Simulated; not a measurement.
# Ionising chlorine step by step, Cl to Cl¹⁶⁺

How much does each further electron of chlorine cost? Each ion is computed in its NIST ground configuration. Each value is a difference of total energies (Δ-SCF).

Method: scalar-relativistic Kohn-Sham, PBEsol, spin-polarised, spherical densities, finite nucleus; open shells are filled with parallel spins first. Code: a radial shooting solver on a logarithmic mesh, Libxc functionals.

## Step 1: The atom as given

- element: chlorine (Z = 17)
- charges: 0 to 16
- first configuration: [Ne] 3s2 3p5
- last configuration: 1s1

The outer shells:

Cl
```
[Ne] core
3s [↑↓]
3p [↑↓][↑↓][↑ ]
```

Cl¹⁶⁺
```
1s [↑ ]
```

## Step 2: Cl, [Ne] 3s2 3p5

The run's settings:

```text
Z 17
configuration [Ne] 3s2 3p5
relativity scalar-relativistic
functional pbe_sol,pbe_sol
spin polarised
nucleus finite rms 3.3654 fm
c 137.035999084
```

## Step 3: Cl⁺, [Ne] 3s2 3p4

Changes since step 2:

```diff
@@ -1,3 +1,3 @@
 Z 17
-configuration [Ne] 3s2 3p5
+configuration [Ne] 3s2 3p4
 relativity scalar-relativistic
```

## Step 4: Cl²⁺, [Ne] 3s2 3p3

Changes since step 3:

```diff
@@ -1,3 +1,3 @@
 Z 17
-configuration [Ne] 3s2 3p4
+configuration [Ne] 3s2 3p3
 relativity scalar-relativistic
```

## Step 5: Cl³⁺, [Ne] 3s2 3p2

Changes since step 4:

```diff
@@ -1,3 +1,3 @@
 Z 17
-configuration [Ne] 3s2 3p3
+configuration [Ne] 3s2 3p2
 relativity scalar-relativistic
```

## Step 6: Cl⁴⁺, [Ne] 3s2 3p1

Changes since step 5:

```diff
@@ -1,3 +1,3 @@
 Z 17
-configuration [Ne] 3s2 3p2
+configuration [Ne] 3s2 3p1 4s0 3d0
 relativity scalar-relativistic
```

## Step 7: Cl⁵⁺, [Ne] 3s2

Changes since step 6:

```diff
@@ -1,3 +1,3 @@
 Z 17
-configuration [Ne] 3s2 3p1 4s0 3d0
+configuration [Ne] 3s2
 relativity scalar-relativistic
```

## Step 8: Cl⁶⁺, [Ne] 3s1

Changes since step 7:

```diff
@@ -1,3 +1,3 @@
 Z 17
-configuration [Ne] 3s2
+configuration [Ne] 3s1
 relativity scalar-relativistic
```

## Step 9: Cl⁷⁺, [Ne]

Changes since step 8:

```diff
@@ -1,3 +1,3 @@
 Z 17
-configuration [Ne] 3s1
+configuration [Ne]
 relativity scalar-relativistic
```

## Step 10: Cl⁸⁺, [He] 2s2 2p5

Changes since step 9:

```diff
@@ -1,3 +1,3 @@
 Z 17
-configuration [Ne]
+configuration [He] 2s2 2p5
 relativity scalar-relativistic
```

## Step 11: Cl⁹⁺, [He] 2s2 2p4

Changes since step 10:

```diff
@@ -1,3 +1,3 @@
 Z 17
-configuration [He] 2s2 2p5
+configuration [He] 2s2 2p4 3s0 3p0
 relativity scalar-relativistic
```

## Step 12: Cl¹⁰⁺, [He] 2s2 2p3

Changes since step 11:

```diff
@@ -1,3 +1,3 @@
 Z 17
-configuration [He] 2s2 2p4 3s0 3p0
+configuration [He] 2s2 2p3
 relativity scalar-relativistic
```

## Step 13: Cl¹¹⁺, [He] 2s2 2p2

Changes since step 12:

```diff
@@ -1,3 +1,3 @@
 Z 17
-configuration [He] 2s2 2p3
+configuration [He] 2s2 2p2 3s0 3p0
 relativity scalar-relativistic
```

## Step 14: Cl¹²⁺, [He] 2s2 2p1

Changes since step 13:

```diff
@@ -1,3 +1,3 @@
 Z 17
-configuration [He] 2s2 2p2 3s0 3p0
+configuration [He] 2s2 2p1
 relativity scalar-relativistic
```

## Step 15: Cl¹³⁺, [He] 2s2

Changes since step 14:

```diff
@@ -1,3 +1,3 @@
 Z 17
-configuration [He] 2s2 2p1
+configuration [He] 2s2
 relativity scalar-relativistic
```

## Step 16: Cl¹⁴⁺, [He] 2s1

Changes since step 15:

```diff
@@ -1,3 +1,3 @@
 Z 17
-configuration [He] 2s2
+configuration [He] 2s1 2p0 3s0
 relativity scalar-relativistic
```

## Step 17: Cl¹⁵⁺, [He]

Changes since step 16:

```diff
@@ -1,3 +1,3 @@
 Z 17
-configuration [He] 2s1 2p0 3s0
+configuration [He]
 relativity scalar-relativistic
```

## Step 18: Cl¹⁶⁺, 1s1

Changes since step 17:

```diff
@@ -1,3 +1,3 @@
 Z 17
-configuration [He]
+configuration 1s1
 relativity scalar-relativistic
```

Before running it: what results should come out? Wanted: for each run, species; configuration; Δ-SCF; −ε(HOMO); NIST; error.

As calculated:

```
species  configuration  Δ-SCF (eV)  −ε(HOMO) (eV)          NIST (eV)  error (%)
     Cl   [Ne] 3s2 3p5      13.023          8.095      12.968 (exp.)       +0.4
    Cl⁺   [Ne] 3s2 3p4      23.601         18.161      23.814 (exp.)       -0.9
   Cl²⁺   [Ne] 3s2 3p3      39.566         33.012   39.8 (semi-emp.)       -0.6
   Cl³⁺   [Ne] 3s2 3p2      53.238         46.276   53.2 (semi-emp.)       -0.0
   Cl⁴⁺   [Ne] 3s2 3p1      67.496         60.310   67.7 (semi-emp.)       -0.3
   Cl⁵⁺       [Ne] 3s2      96.581         89.329  96.94 (semi-emp.)       -0.4
   Cl⁶⁺       [Ne] 3s1      114.66         107.20      114.20 (exp.)       +0.4
   Cl⁷⁺           [Ne]      348.60         322.99      348.31 (exp.)       +0.1
   Cl⁸⁺   [He] 2s2 2p5      401.06         374.60      400.85 (exp.)       +0.1
   Cl⁹⁺   [He] 2s2 2p4      454.56         427.78  456.7 (semi-emp.)       -0.5
  Cl¹⁰⁺   [He] 2s2 2p3      531.34         501.18  530.0 (semi-emp.)       +0.3
  Cl¹¹⁺   [He] 2s2 2p2      592.75         561.86  591.6 (semi-emp.)       +0.2
  Cl¹²⁺   [He] 2s2 2p1      654.80         623.83  656.3 (semi-emp.)       -0.2
  Cl¹³⁺       [He] 2s2      746.26         722.24  750.2 (semi-emp.)       -0.5
  Cl¹⁴⁺       [He] 2s1      809.24         784.89    809.20 (theory)       +0.0
  Cl¹⁵⁺           [He]      3652.5         3550.2    3658.3 (theory)       -0.2
  Cl¹⁶⁺            1s1      3938.4         3832.8    3946.3 (theory)       -0.2
```

Reference values: NIST Atomic Spectra Database (exp. measured, semi-emp. semi-empirical, theory a theoretical value adopted there). Per unit of the charge left behind, the cost jumps most at Cl¹⁵⁺ ([He]): from 809.24 to 3652.5 eV. There the highest level belongs to another shell. The Δ-SCF values miss the measured or semi-empirical entries by -0.1 % in the signed mean; the largest miss is -0.9 % (Cl⁺). Minus the highest eigenvalue gives 62 to 97 % of the Δ-SCF value along the ladder. Open shells are spherical and high-spin; term and fine-structure splittings are not resolved.

**Sources of the measured values.**

NIST Atomic Spectra Database reports: ionisation energy of Cl 12.9676 eV; ionisation energy of Cl⁺ 23.8136 eV; ionisation energy of Cl⁶⁺ 114.201 eV; ionisation energy of Cl⁷⁺ 348.306 eV; ionisation energy of Cl⁸⁺ 400.851 eV.

Cost: 17 timed runs behind this took 0.02 to 0.1 s of wall time each (median 0.06 s), on one thread (processor not recorded).
